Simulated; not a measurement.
# InH₂+ (triplet): correlated methods under varied settings at angle H2–In1–H3 = 140.4°

What do other methods and options give for InH₂+ (triplet) at this geometry, and how long do they take?

Program: an electronic-structure code, Gaussian basis. Level of theory: the settings change from run to run. These are calculated values, not measurements.

13 further runs of the same task are left out: 11 that didn't finish, 2 set aside as unsound or not needed.

### 1 The system

The geometry derives from a PBE0/def2-TZVP stationary point (not a proven minimum). One angle is set to the value named; bond lengths are kept. No spin-orbit coupling is included. Elements past krypton take def2 core potentials.

3 atoms, charge 1, spin multiplicity 3.

Atoms are counted from 1 here; the program's logs count them from 0.

Bond lengths: In1–H2 1.966 Å, In1–H3 1.966 Å. Angles: H2–In1–H3 140.4°.

### 2 NEVPT2(2,3)/def2-SVP

in.yaml reads:

```yaml
crystal:
  periodic: [false, false, false]
  atoms:
    - {symbol: In, position_ang: [0.000000, 0.000000, -0.011493]}
    - {symbol: H, position_ang: [0.000000, 1.850102, 0.654585]}
    - {symbol: H, position_ang: [0.000000, -1.850102, 0.654585]}
basis:
  gaussian: {orbitals: def2-SVP}
total_charge: 1
magnetization: {spin_polarized: false, initial_magnetization: 2}
hamiltonian: {pseudopotentials: {relativity: scalar}}
correlation: {method: sc_nevpt2, electrons: valence, active_space: {window: {electrons: 2, orbitals: 3}, states: [{multiplicity: 3, weights: [0.5, 1]}], root: 1}}
```

Launch:

```sh
dft run in.yaml --threads 1 --pin off --events-out ev --progress --plain --max-ram 2393MiB
```

What it wrote:

```text
Functional definition: HF
  name "HF"
  cite "Fock, Z. Phys. 61, 126 (1930) doi:10.1007/BF01340294"
  parent pbe
  exchange = exact_x
  correlation = 0
764 factors; integrals over basis functions are off by at most 1.1e-7 eV
mean field evaluation 1: about -5168.7357 eV, gradient 4.9e0 eV
mean field evaluation 2: about -5168.7499 eV, gradient 4.9e0 eV
mean field evaluation 4: about -5169.2151 eV, gradient 1.1e0 eV
mean field evaluation 8: about -5169.2841 eV, gradient 1.5e-1 eV
mean field -5169.28428597 eV, -189.9676936427 hartree, gradient 2.5e-6 eV, S^2 2.000000; 0 other end points of the search recorded, 0 dependent functions left out
reference -5169.28428597 eV, -189.9676936427 hartree; 12, 10 occupied and 24, 26 virtual orbitals, 764 factors
state -5168.90015937 eV, -189.9535772505 hartree
state -5166.46616235 eV, -189.8641295098 hartree
state -5168.90015937 eV, -189.9535772505 hartree; corrected -5170.71398350 eV, -190.0202340579 hartree
state -5166.46616235 eV, -189.8641295098 hartree; corrected -5168.24003685 eV, -189.9293181953 hartree
Total energy: -5168.24003685 eV, -189.9293181953 hartree
Relativity: scalar
```

It took 5.5 s on 1 thread of Intel Xeon at 2.50GHz, shared host.

From the report: 5 determinants; active occupations (of the averaged states) 1.00, 0.67, 0.33.

### 3 NEVPT2(4,9)/def2-SVP

in.yaml reads:

```yaml
crystal:
  periodic: [false, false, false]
  atoms:
    - {symbol: In, position_ang: [0.000000, 0.000000, -0.011493]}
    - {symbol: H, position_ang: [0.000000, 1.850102, 0.654585]}
    - {symbol: H, position_ang: [0.000000, -1.850102, 0.654585]}
basis:
  gaussian: {orbitals: def2-SVP}
total_charge: 1
magnetization: {spin_polarized: false, initial_magnetization: 2}
correlation: {method: sc_nevpt2, electrons: outside_noble_gas, active_space: {window: {electrons: 4, orbitals: 9}, states: [{multiplicity: 3, weights: [1, 0.5, 1]}], root: 1}}
```

The command is unchanged.

What it wrote:

```text
Functional definition: HF
  name "HF"
  cite "Fock, Z. Phys. 61, 126 (1930) doi:10.1007/BF01340294"
  parent pbe
  exchange = exact_x
  correlation = 0
764 factors; integrals over basis functions are off by at most 1.1e-7 eV
mean field evaluation 1: about -5168.7354 eV, gradient 4.9e0 eV
mean field evaluation 2: about -5168.7496 eV, gradient 4.9e0 eV
mean field evaluation 4: about -5169.2147 eV, gradient 1.1e0 eV
mean field evaluation 8: about -5169.2837 eV, gradient 1.5e-1 eV
mean field -5169.28387227 eV, -189.9676784394 hartree, gradient 2.5e-6 eV, S^2 2.000000; 0 other end points of the search recorded, 0 dependent functions left out
reference -5169.28387227 eV, -189.9676784394 hartree; 12, 10 occupied and 24, 26 virtual orbitals, 764 factors
state -5170.52529127 eV, -190.0132997463 hartree
state -5168.00139836 eV, -189.9205483926 hartree
state -5167.74567502 eV, -189.9111507331 hartree
state -5170.52529127 eV, -190.0132997463 hartree; corrected -5170.73923617 eV, -190.0211620764 hartree
state -5168.00139836 eV, -189.9205483926 hartree; corrected -5168.27722236 eV, -189.9306847375 hartree
state -5167.74567502 eV, -189.9111507331 hartree; corrected -5167.99146217 eV, -189.9201832442 hartree
Total energy: -5168.27722236 eV, -189.9306847375 hartree
```

Run time: 25 s. Hardware: 1 thread of Intel Xeon at 2.50GHz, shared host.

From the report: 332 determinants; active occupations (of the averaged states) 1.57, 1.30, 0.78, 0.21, 0.07, 0.06, 0.00, 0.00, 0.00.

### 4 CCSD/def2-SVP

in.yaml reads:

```yaml
crystal:
  periodic: [false, false, false]
  atoms:
    - {symbol: In, position_ang: [0.000000, 0.000000, -0.011493]}
    - {symbol: H, position_ang: [0.000000, 1.850102, 0.654585]}
    - {symbol: H, position_ang: [0.000000, -1.850102, 0.654585]}
basis:
  gaussian: {orbitals: def2-SVP}
total_charge: 1
magnetization: {spin_polarized: false, initial_magnetization: 2}
hamiltonian: {xc: {name: PBE0}, pseudopotentials: {relativity: none}}
correlation: {method: ccsd, electrons: all}
accuracy: high
scf: {lower_state_search: light}
```

Same command.

What it wrote:

```text
Functional definition: PBE0
  name "PBE0"
  cite "Adamo & Barone, J. Chem. Phys. 110, 6158 (1999) doi:10.1063/1.478522"
  cite "Perdew, Burke & Ernzerhof, Phys. Rev. Lett. 77, 3865 (1996) doi:10.1103/PhysRevLett.77.3865"
  parent pbe
  parameter a = 0.25
  parameter kappa = 0.804
  parameter beta = 0.06672455060314922
  exchange = (1 - a)*pbe_x(kappa = kappa, mu = beta*pi^2/3) + a*exact_x
  correlation = pbe_c(beta = beta)
826 factors; integrals over basis functions are off by at most 1.9e-9 eV
mean field evaluation 1: about -5194.1436 eV, gradient 3.5e0 eV
mean field evaluation 2: about -5194.1594 eV, gradient 3.5e0 eV
mean field evaluation 4: about -5194.3752 eV, gradient 8.4e-1 eV
mean field evaluation 8: about -5194.3887 eV, gradient 7.8e-2 eV
mean field evaluation 16: about -5194.3890 eV, gradient 4.1e-5 eV
mean field -5194.38898627 eV, -190.8902743622 hartree, gradient 2.7e-8 eV, S^2 2.000000; 0 other end points of the search recorded, 0 dependent functions left out
mean field evaluation 32: about -5169.6482 eV, gradient 4.9e-3 eV
reference -5169.03279072 eV, -189.9584513627 hartree; 12, 10 occupied and 24, 26 virtual orbitals, 826 factors
second order -2.16150320 eV of doubles, -0.33953123 eV of singles
cycle   1  -2.67721444 eV  change   -1.7e-1 eV  update   7.0e-2
cycle   2  -2.84594141 eV  change   -1.7e-1 eV  update   2.9e-2
cycle   3  -2.87539132 eV  change   -2.9e-2 eV  update   1.5e-2
cycle   4  -2.88570677 eV  change   -1.0e-2 eV  update   7.9e-3
cycle   5  -2.88854934 eV  change   -2.8e-3 eV  update   3.3e-3
cycle   6  -2.88780450 eV  change    7.4e-4 eV  update   1.0e-3
cycle   7  -2.88830875 eV  change   -5.0e-4 eV  update   4.8e-4
cycle   8  -2.88835598 eV  change   -4.7e-5 eV  update   2.0e-4
cycle   9  -2.88819518 eV  change    1.6e-4 eV  update   5.2e-5
cycle  10  -2.88824549 eV  change   -5.0e-5 eV  update   1.7e-5
cycle  11  -2.88824254 eV  change    3.0e-6 eV  update   5.4e-6
cycle  12  -2.88824427 eV  change   -1.7e-6 eV  update   2.5e-6
cycle  13  -2.88824335 eV  change    9.1e-7 eV  update   1.0e-6
cycle  14  -2.88824383 eV  change   -4.8e-7 eV  update   3.1e-7
cycle  15  -2.88824381 eV  change    2.4e-8 eV  update   7.7e-8
cycle  16  -2.88824380 eV  change    6.1e-9 eV  update   3.9e-8
cycle  17  -2.88824381 eV  change   -8.8e-9 eV  update   1.9e-8
cycle  18  -2.88824382 eV  change   -1.0e-8 eV  update   6.1e-8
cycle  19  -2.88824384 eV  change   -2.0e-8 eV  update   2.6e-8
cycle  20  -2.88824384 eV  change  -3.8e-11 eV  update   6.6e-9
cycle  21  -2.88824384 eV  change   5.6e-10 eV  update   2.1e-9
Total energy: -5171.92103456 eV, -190.0645923662 hartree
```

Run time: 16 s. Hardware: 1 thread of Intel Xeon at 2.50GHz, shared host.

From the report: correlation -2.8882 eV; T1 0.025; largest double amplitude 0.11. The orbitals are Kohn-Sham ones, so correlation energy and T1 don't compare with those on Hartree-Fock orbitals.

### 5 BCCD on UHF/def2-TZVP

in.yaml reads:

```yaml
crystal:
  periodic: [false, false, false]
  atoms:
    - {symbol: In, position_ang: [0.000000, 0.000000, -0.011493]}
    - {symbol: H, position_ang: [0.000000, 1.850102, 0.654585]}
    - {symbol: H, position_ang: [0.000000, -1.850102, 0.654585]}
basis:
  gaussian: {orbitals: def2-TZVP}
total_charge: 1
magnetization: {spin_polarized: true, initial_magnetization: 2}
correlation: {method: bccd, electrons: outside_noble_gas}
accuracy: high
output: {forces: true}
```

Same command.

What it wrote:

```text
Functional definition: HF
  name "HF"
  cite "Fock, Z. Phys. 61, 126 (1930) doi:10.1007/BF01340294"
  parent pbe
  exchange = exact_x
  correlation = 0
1154 factors; integrals over basis functions are off by at most 2.8e-9 eV
mean field evaluation 1: about -5169.0634 eV, gradient 5.8e0 eV
mean field evaluation 2: about -5169.0650 eV, gradient 5.8e0 eV
mean field evaluation 4: about -5169.7906 eV, gradient 1.4e0 eV
mean field evaluation 8: about -5169.8395 eV, gradient 1.7e-3 eV
mean field evaluation 16: about -5169.7893 eV, gradient 1.4e0 eV
mean field evaluation 32: about -5166.9003 eV, gradient 7.7e-4 eV
mean field -5169.83954694 eV, -189.9880991071 hartree, gradient 9.9e-9 eV, S^2 2.113282; 1 other end points of the search recorded, 0 dependent functions left out
determinant -5169.83954694 eV, -189.9880991071 hartree, with singles and doubles -5171.10098430 eV, -190.0344560748 hartree
determinant -5166.90030799 eV, -189.8800840679 hartree, with singles and doubles -5168.67785445 eV, -189.9454076953 hartree
9 core orbitals not correlated: weight in the atoms' cores, before any rotation towards them, 0.993 or more for the frozen orbitals, at most 0.006 for the correlated occupied ones
reference -5169.83954694 eV, -189.9880991071 hartree; 3, 1 occupied and 50, 52 virtual orbitals, 1154 factors
second order -0.79626429 eV of doubles, -0.00000000 eV of singles
cycle   1  -1.23267223 eV  change   -1.1e-1 eV  update   2.4e-2
cycle   2  -1.23497240 eV  change   -2.3e-3 eV  update   8.2e-3
cycle   3  -1.23799935 eV  change   -3.0e-3 eV  update   3.6e-3
cycle   4  -1.24043148 eV  change   -2.4e-3 eV  update   1.5e-3
cycle   5  -1.24142046 eV  change   -9.9e-4 eV  update   7.9e-4
cycle   6  -1.24201004 eV  change   -5.9e-4 eV  update   4.3e-4
cycle   7  -1.24199341 eV  change    1.7e-5 eV  update   1.6e-4
cycle   8  -1.24193456 eV  change    5.9e-5 eV  update   6.5e-5
cycle   9  -1.24190609 eV  change    2.8e-5 eV  update   2.5e-5
cycle  10  -1.24190557 eV  change    5.2e-7 eV  update   7.7e-6
cycle  11  -1.24190599 eV  change   -4.2e-7 eV  update   2.0e-6
cycle  12  -1.24190602 eV  change   -3.0e-8 eV  update   8.1e-7
cycle  13  -1.24190633 eV  change   -3.1e-7 eV  update   3.9e-7
cycle  14  -1.24190648 eV  change   -1.5e-7 eV  update   1.7e-7
cycle  15  -1.24190654 eV  change   -6.1e-8 eV  update   5.8e-8
cycle  16  -1.24190658 eV  change   -4.0e-8 eV  update   2.7e-8
cycle  17  -1.24190658 eV  change   -3.5e-9 eV  update   9.1e-8
cycle  18  -1.24190658 eV  change  -6.3e-10 eV  update   3.3e-8
cycle  19  -1.24190658 eV  change   6.0e-10 eV  update   1.2e-8
cycle  20  -1.24190658 eV  change   -2.9e-9 eV  update   4.6e-9
cycle  21  -1.24190658 eV  change   -1.8e-9 eV  update   2.1e-9
cycle  22  -1.24190659 eV  change   -1.3e-9 eV  update  7.3e-10
cycle  23  -1.24190659 eV  change  -2.3e-10 eV  update  1.8e-10
the calculation of the forces begins
Total energy: -5171.08145353 eV, -190.0337383323 hartree
Atom 0 at     0.000000     0.000000    -0.011493 Å, force     0.000000    -0.000000    -1.578168 eV/Å
Atom 1 at     0.000000     1.850102     0.654585 Å, force    -0.000000     0.675728     0.789084 eV/Å
Atom 2 at     0.000000    -1.850102     0.654585 Å, force    -0.000000    -0.675728     0.789084 eV/Å
Dipole moment:    -0.000000     0.000000     0.216379 e Å
```

It took 42 s on 1 thread of Intel Xeon at 2.50GHz, shared host; peak memory 0.51 GiB.

From the report: ⟨S²⟩ of the determinant 2.113 (pure triplet: 2.00); correlation -1.2419 eV; largest double amplitude 0.10.

### 6 All runs side by side

| level | correlated | functions | energy (eV) | time |
| --- | --- | --- | --- | --- |
| NEVPT2(2,3)/def2-SVP (excited root 1 of an average, relativity set) | valence | 36 | -5168.2400 | 5.5 s |
| NEVPT2(4,9)/def2-SVP (excited root 1 of an average) | outside noble gas | 36 | -5168.2772 | 25 s |
| CCSD/def2-SVP (on PBE0 orbitals) | all | 36 | -5171.9210 | 16 s |
| BCCD on UHF/def2-TZVP | outside noble gas | 62 | -5171.0815 | 42 s |

### 7 Outcome

| quantity | value |
| --- | --- |
| runs | 4 |
| quickest | NEVPT2(2,3)/def2-SVP (excited root 1 of an average, relativity set), 5.5 s |
| slowest | BCCD on UHF/def2-TZVP, 42 s |

Total energies in different bases, with other cores or another treatment of relativity can't be set against each other. BCCD on UHF/def2-TZVP took 8 times as long as NEVPT2(2,3)/def2-SVP (excited root 1 of an average, relativity set); the jobs differ in more than the method.
